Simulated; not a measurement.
# NaGeH (singlet): wave-function methods side by side at distance Ge1–Na2 = 4.019 Å, 6-31G, part 2 of 2

Gaussian basis; 6-31G, core rule «outside noble gas», up to 19 orbitals frozen. The steps go on from the part before.

## 8. CCSDT(Q) on UHF

The input, in.yaml:

```yaml
crystal:
  periodic: [false, false, false]
  atoms:
    - {symbol: Ge, position_ang: [0.000000, -0.555120, 1.370899]}
    - {symbol: Na, position_ang: [0.000000, -0.496027, -2.647667]}
    - {symbol: H, position_ang: [0.000000, 1.051147, 1.276769]}
basis:
  gaussian: {orbitals: 6-31G}
magnetization: {spin_polarized: true, initial_magnetization: 0}
correlation: {method: ccsdt_q, electrons: outside_noble_gas}
```

Command:

```console
> dft run in.yaml --threads 1 --pin off --events-out ev --progress --plain --max-ram 2393MiB
```

The log of the run (excerpt; [...] marks lines left out):

```text
Functional definition: HF
  name "HF"
  cite "Fock, Z. Phys. 61, 126 (1930) doi:10.1007/BF01340294"
  parent pbe
[...]
722 factors; integrals over basis functions are off by at most 2.0e-7 eV
[...]
mean field -60882.63805619 eV, -2237.3956808306 hartree, gradient 2.4e-8 eV, S^2 0.915247; 38 other end points of the search recorded, 0 dependent functions left out
determinant -60882.63805619 eV, -2237.3956808306 hartree, with singles and doubles -60884.02915956 eV, -2237.4468029365 hartree
determinant -60882.63803225 eV, -2237.3956799508 hartree, with singles and doubles -60884.02712451 eV, -2237.4467281500 hartree
determinant -60882.63652287 eV, -2237.3956244822 hartree, with singles and doubles -60884.03878730 eV, -2237.4471567497 hartree
determinant -60882.63506781 eV, -2237.3955710099 hartree, with singles and doubles -60883.98599037 eV, -2237.4452164981 hartree
[...]
determinant -60882.63506781 eV, -2237.3955710099 hartree, with singles and doubles -60884.01573762 eV, -2237.4463096894 hartree
determinant -60882.03088206 eV, -2237.3733675929 hartree, with singles and doubles -60884.13691433 eV, -2237.4507628514 hartree
determinant -60880.34600996 eV, -2237.3114496854 hartree, with singles and doubles -60882.12603156 eV, -2237.3768642725 hartree
19 core orbitals not correlated: weight in the atoms' cores, before any rotation towards them, 0.999 or more for the frozen orbitals, at most 0.000 for the correlated occupied ones
reference -60882.63652287 eV, -2237.3956244822 hartree; 3, 3 occupied and 22, 22 virtual orbitals, 722 factors
second order -0.92691621 eV of doubles, -0.00000000 eV of singles
cycle   1  -1.18845916 eV  change   -2.6e-1 eV  update   5.9e-2
[...]
cycle  29  -1.55528000 eV  change    1.5e-7 eV  update   1.0e-7
perturbative correction -0.00550675 eV, -0.0002023695 hartree
Total energy: -60884.19730962 eV, -2237.4529823373 hartree
```

It took 27 s on 1 thread of INTEL XEON PLATINUM 8581C at 2.10GHz, shared host.

From the report: ⟨S²⟩ of the determinant 0.860 (pure singlet: 0.00); correlation -1.5608 eV; T1 0.136; largest double amplitude 0.40. The determinant of CCSDT(Q) (⟨S²⟩ 0.86) is far from a pure spin state, so its energy mixes those of several spin states; high orders of coupled cluster remove much of that, low ones don't.

## 9. CCSDTQ on RHF

Changes to in.yaml since step 8:

```diff
@@ -8,3 +8,3 @@
   gaussian: {orbitals: 6-31G}
-magnetization: {spin_polarized: true, initial_magnetization: 0}
-correlation: {method: ccsdt_q, electrons: outside_noble_gas}
+magnetization: {spin_polarized: false}
+correlation: {method: ccsdtq, electrons: outside_noble_gas}
```

Launched as before.

The log of the run (excerpt; [...] marks lines left out):

```text
Functional definition: HF
  name "HF"
  cite "Fock, Z. Phys. 61, 126 (1930) doi:10.1007/BF01340294"
  parent pbe
[...]
722 factors; integrals over basis functions are off by at most 2.0e-7 eV
[...]
mean field -60882.03088206 eV, -2237.3733675929 hartree, gradient 3.0e-6 eV, S^2 0.000000; 7 other end points of the search recorded, 0 dependent functions left out; unrestricted orbitals would lower it
determinant -60882.03088206 eV, -2237.3733675929 hartree, with singles and doubles -60884.12878818 eV, -2237.4504642209 hartree
determinant -60880.34600996 eV, -2237.3114496854 hartree, with singles and doubles -60882.09511785 eV, -2237.3757282149 hartree
19 core orbitals not correlated: weight in the atoms' cores, before any rotation towards them, 0.999 or more for the frozen orbitals, at most 0.000 for the correlated occupied ones
reference -60882.03088206 eV, -2237.3733675929 hartree; 3, 3 occupied and 22, 22 virtual orbitals, 722 factors
second order -1.39363944 eV of doubles, -0.00000000 eV of singles
cycle   1  -1.74418383 eV  change   -3.5e-1 eV  update   1.1e-1
[...]
cycle  22  -2.16815456 eV  change   -4.3e-8 eV  update   3.8e-7
Total energy: -60884.19903661 eV, -2237.4530458032 hartree
```

Wall time 8 s (1 thread of INTEL XEON PLATINUM 8581C at 2.10GHz, shared host).

From the report: correlation -2.1682 eV; T1 0.066; largest double amplitude 0.31.

## 10. CASSCF and MRCISD+Q, 2 electrons in 2 orbitals

Changes to in.yaml since step 9:

```diff
@@ -8,3 +8,2 @@
   gaussian: {orbitals: 6-31G}
-magnetization: {spin_polarized: false}
-correlation: {method: ccsdtq, electrons: outside_noble_gas}
+correlation: {method: fic_mrcisd_q, electrons: outside_noble_gas, active_space: {window: {electrons: 2, orbitals: 2}}}
```

Same command.

The log of the run (excerpt; [...] marks lines left out):

```text
Functional definition: HF
  name "HF"
  cite "Fock, Z. Phys. 61, 126 (1930) doi:10.1007/BF01340294"
  parent pbe
[...]
414 factors; integrals over basis functions are off by at most 4.2e-4 eV
[...]
mean field -60882.03077515 eV, -2237.3733636642 hartree, gradient 2.8e-6 eV, S^2 0.000000; 7 other end points of the search recorded, 0 dependent functions left out; unrestricted orbitals would lower it
reference -60882.03077515 eV, -2237.3733636642 hartree; 22, 22 occupied and 22, 22 virtual orbitals, 414 factors
state -60882.80891992 eV, -2237.4019599568 hartree
contracted CI cycle   1: correlation 0.00000000 eV, 0.0000000000 hartree, residual 7.20e0 eV
contracted CI cycle   2: correlation -1.27046072 eV, -0.0466885704 hartree, residual 1.53e0 eV
contracted CI cycle   3: correlation -1.32571509 eV, -0.0487191308 hartree, residual 4.04e-1 eV
contracted CI cycle   4: correlation -1.32967770 eV, -0.0488647544 hartree, residual 1.10e-1 eV
contracted CI cycle   5: correlation -1.33019774 eV, -0.0488838652 hartree, residual 6.17e-2 eV
contracted CI cycle   6: correlation -1.33043001 eV, -0.0488924009 hartree, residual 4.48e-2 eV
contracted CI cycle   7: correlation -1.33051020 eV, -0.0488953481 hartree, residual 1.98e-2 eV
contracted CI cycle   8: correlation -1.33052289 eV, -0.0488958143 hartree, residual 6.43e-3 eV
contracted CI cycle   9: correlation -1.33052424 eV, -0.0488958639 hartree, residual 2.24e-3 eV
contracted CI cycle  10: correlation -1.33052442 eV, -0.0488958707 hartree, residual 9.57e-4 eV
state -60882.80891992 eV, -2237.4019599568 hartree; corrected -60884.20962196 eV, -2237.4534348077 hartree
Total energy: -60884.20962196 eV, -2237.4534348077 hartree
```

Wall time 2 s (1 thread of INTEL XEON PLATINUM 8581C at 2.10GHz, shared host).

From the report: 4 determinants; active occupations 1.66, 0.34.

## 11. CASSCF and NEVPT2, 2 electrons in 2 orbitals

Changes to in.yaml since step 10:

```diff
@@ -8,2 +8,2 @@
   gaussian: {orbitals: 6-31G}
-correlation: {method: fic_mrcisd_q, electrons: outside_noble_gas, active_space: {window: {electrons: 2, orbitals: 2}}}
+correlation: {method: sc_nevpt2, electrons: outside_noble_gas, active_space: {window: {electrons: 2, orbitals: 2}}}
```

The command is unchanged.

The log of the run (excerpt; [...] marks lines left out):

```text
Functional definition: HF
  name "HF"
  cite "Fock, Z. Phys. 61, 126 (1930) doi:10.1007/BF01340294"
  parent pbe
[...]
414 factors; integrals over basis functions are off by at most 4.2e-4 eV
[...]
mean field -60882.03077515 eV, -2237.3733636642 hartree, gradient 2.8e-6 eV, S^2 0.000000; 7 other end points of the search recorded, 0 dependent functions left out; unrestricted orbitals would lower it
reference -60882.03077515 eV, -2237.3733636642 hartree; 22, 22 occupied and 22, 22 virtual orbitals, 414 factors
state -60882.80891992 eV, -2237.4019599568 hartree
state -60882.80891992 eV, -2237.4019599568 hartree; corrected -60883.76357945 eV, -2237.4370430475 hartree
Total energy: -60883.76357945 eV, -2237.4370430475 hartree
```

Run time: 2.1 s. Hardware: 1 thread of INTEL XEON PLATINUM 8581C at 2.10GHz, shared host.

From the report: 4 determinants; active occupations 1.66, 0.34.

## 12. Full CI

Changes to in.yaml since step 11:

```diff
@@ -8,2 +8,2 @@
   gaussian: {orbitals: 6-31G}
-correlation: {method: sc_nevpt2, electrons: outside_noble_gas, active_space: {window: {electrons: 2, orbitals: 2}}}
+correlation: {method: fci, electrons: outside_noble_gas}
```

Same command.

The log of the run (excerpt; [...] marks lines left out):

```text
Functional definition: HF
  name "HF"
  cite "Fock, Z. Phys. 61, 126 (1930) doi:10.1007/BF01340294"
  parent pbe
[...]
722 factors; integrals over basis functions are off by at most 2.0e-7 eV
[...]
mean field -60882.03088206 eV, -2237.3733675929 hartree, gradient 3.0e-6 eV, S^2 0.000000; 7 other end points of the search recorded, 0 dependent functions left out; unrestricted orbitals would lower it
determinant -60882.03088206 eV, -2237.3733675929 hartree, with singles and doubles -60884.12878818 eV, -2237.4504642209 hartree
determinant -60880.34600996 eV, -2237.3114496854 hartree, with singles and doubles -60882.09511785 eV, -2237.3757282149 hartree
19 core orbitals not correlated: weight in the atoms' cores, before any rotation towards them, 0.999 or more for the frozen orbitals, at most 0.000 for the correlated occupied ones
reference -60882.03088206 eV, -2237.3733675929 hartree; 3, 3 occupied and 22, 22 virtual orbitals, 722 factors
state -60884.19920773 eV, -2237.4530520915 hartree
Total energy: -60884.19920773 eV, -2237.4530520915 hartree
```

Wall time 16 s (1 thread of INTEL XEON PLATINUM 8581C at 2.10GHz, shared host); peak memory 0.35 GiB.

From the report: 2,666,632 determinants, symmetry A'.

## 13. Natural occupations

Natural occupations of the FCI state about the gap (report; correlated orbitals 1 to 10): 1.967, 1.939, 1.697, 0.286, 0.040, 0.040, 0.009, 0.006, 0.005, 0.005. The count of effectively unpaired electrons, Σ n²(2 − n)², is 0.54; a single determinant of this spin has 0.

## 14. Misses and costs

The yardstick is full CI for this spin, exact in this basis with these frozen cores. Rows without a time are mean-field rows or come out of runs for another level: lower rungs of the coupled-cluster runs, CASSCF and MRCISD of the multireference runs, or the Hartree-Fock search.

Differences are taken before rounding.

```
       method  energy from the lowest RHF (kJ/mol)  from FCI (kJ/mol)   time
          RHF                                  0.0             +209.2       
          UHF                                -58.6             +150.6  2.5 s
         RMP2                               -134.5              +74.8       
         UMP2                               -147.9              +61.4       
         CISD                               -185.8              +23.5  1.4 s
        RCCSD                               -203.2               +6.0       
        UCCSD                               -202.2               +7.0       
     RCCSD(T)                               -208.2               +1.0  1.8 s
     UCCSD(T)                               -206.7               +2.5   20 s
      BCCD(T)                               -207.7               +1.5    2 s
       RCCSDT                               -208.5               +0.7       
       UCCSDT                               -208.5               +0.7       
    RCCSDT(Q)                               -209.1               +0.1  2.4 s
    UCCSDT(Q)                               -209.0               +0.2   27 s
      RCCSDTQ                               -209.2                0.0    8 s
  CASSCF pair                                -75.1             +134.1       
  NEVPT2 pair                               -167.2              +42.0  2.1 s
  MRCISD pair                               -203.5               +5.8       
MRCISD+Q pair                               -210.2               -1.0    2 s
          FCI                               -209.2                  0   16 s
```

Among the levels timed on like hardware and quicker than the yardstick, those that no quicker one beats, quickest first: CISD (1.4 s, +23.5 kJ/mol); RCCSD(T) (1.8 s, +1.0 kJ/mol); MRCISD+Q pair (2 s, -1.0 kJ/mol); RCCSDT(Q) (2.4 s, +0.1 kJ/mol); RCCSDTQ (8 s, 0.0 kJ/mol).

## 15. Results

This closing draws on all 2 parts.

| quantity | value |
| --- | --- |
| FCI from the RHF energy | -2.1684 eV |
| RMP2 from FCI | +74.8 kJ/mol |
| UMP2 from FCI | +61.4 kJ/mol |
| RCCSD from FCI | +6.0 kJ/mol |
| RCCSD(T) from FCI | +1.0 kJ/mol |
| UCCSD(T) from FCI | +2.5 kJ/mol |
| RCCSDT(Q) from FCI | +0.1 kJ/mol |
| UCCSDT(Q) from FCI | +0.2 kJ/mol |
| NEVPT2 pair from FCI | +42.0 kJ/mol |
| MRCISD+Q pair from FCI | -1.0 kJ/mol |
| levels within 1 kcal/mol (43 meV) | RCCSD(T), UCCSD(T), BCCD(T), RCCSDT, UCCSDT, RCCSDT(Q), UCCSDT(Q), RCCSDTQ, MRCISD+Q pair |
| T1 diagnostic | 0.062 |
| effectively unpaired electrons | 0.54 |

RCCSD(T) lands +1.0 kJ/mol from the yardstick (0.5 % of the correlation energy). MRCISD+Q pair falls below full CI: the +Q correction isn't variational, and the cores differ from full CI's. The occupations show static correlation (0.54 effectively unpaired electrons where one determinant has 0). Of the multireference levels listed MRCISD+Q pair comes nearest in total energy (-1.0 kJ/mol), which doesn't show that its space is the better one. These misses are within one basis, not against nature.

RCCSDTQ reaches 0.0 kJ/mol from the reference in 8 s, where FCI took 16 s; the quickest level in the cost chart, CISD, takes 1.4 s and misses by 23.5 kJ/mol.

Hardware used for the timed runs behind this: one thread of Intel Xeon Platinum 8581C. The machines were shared, and the program was a development build.
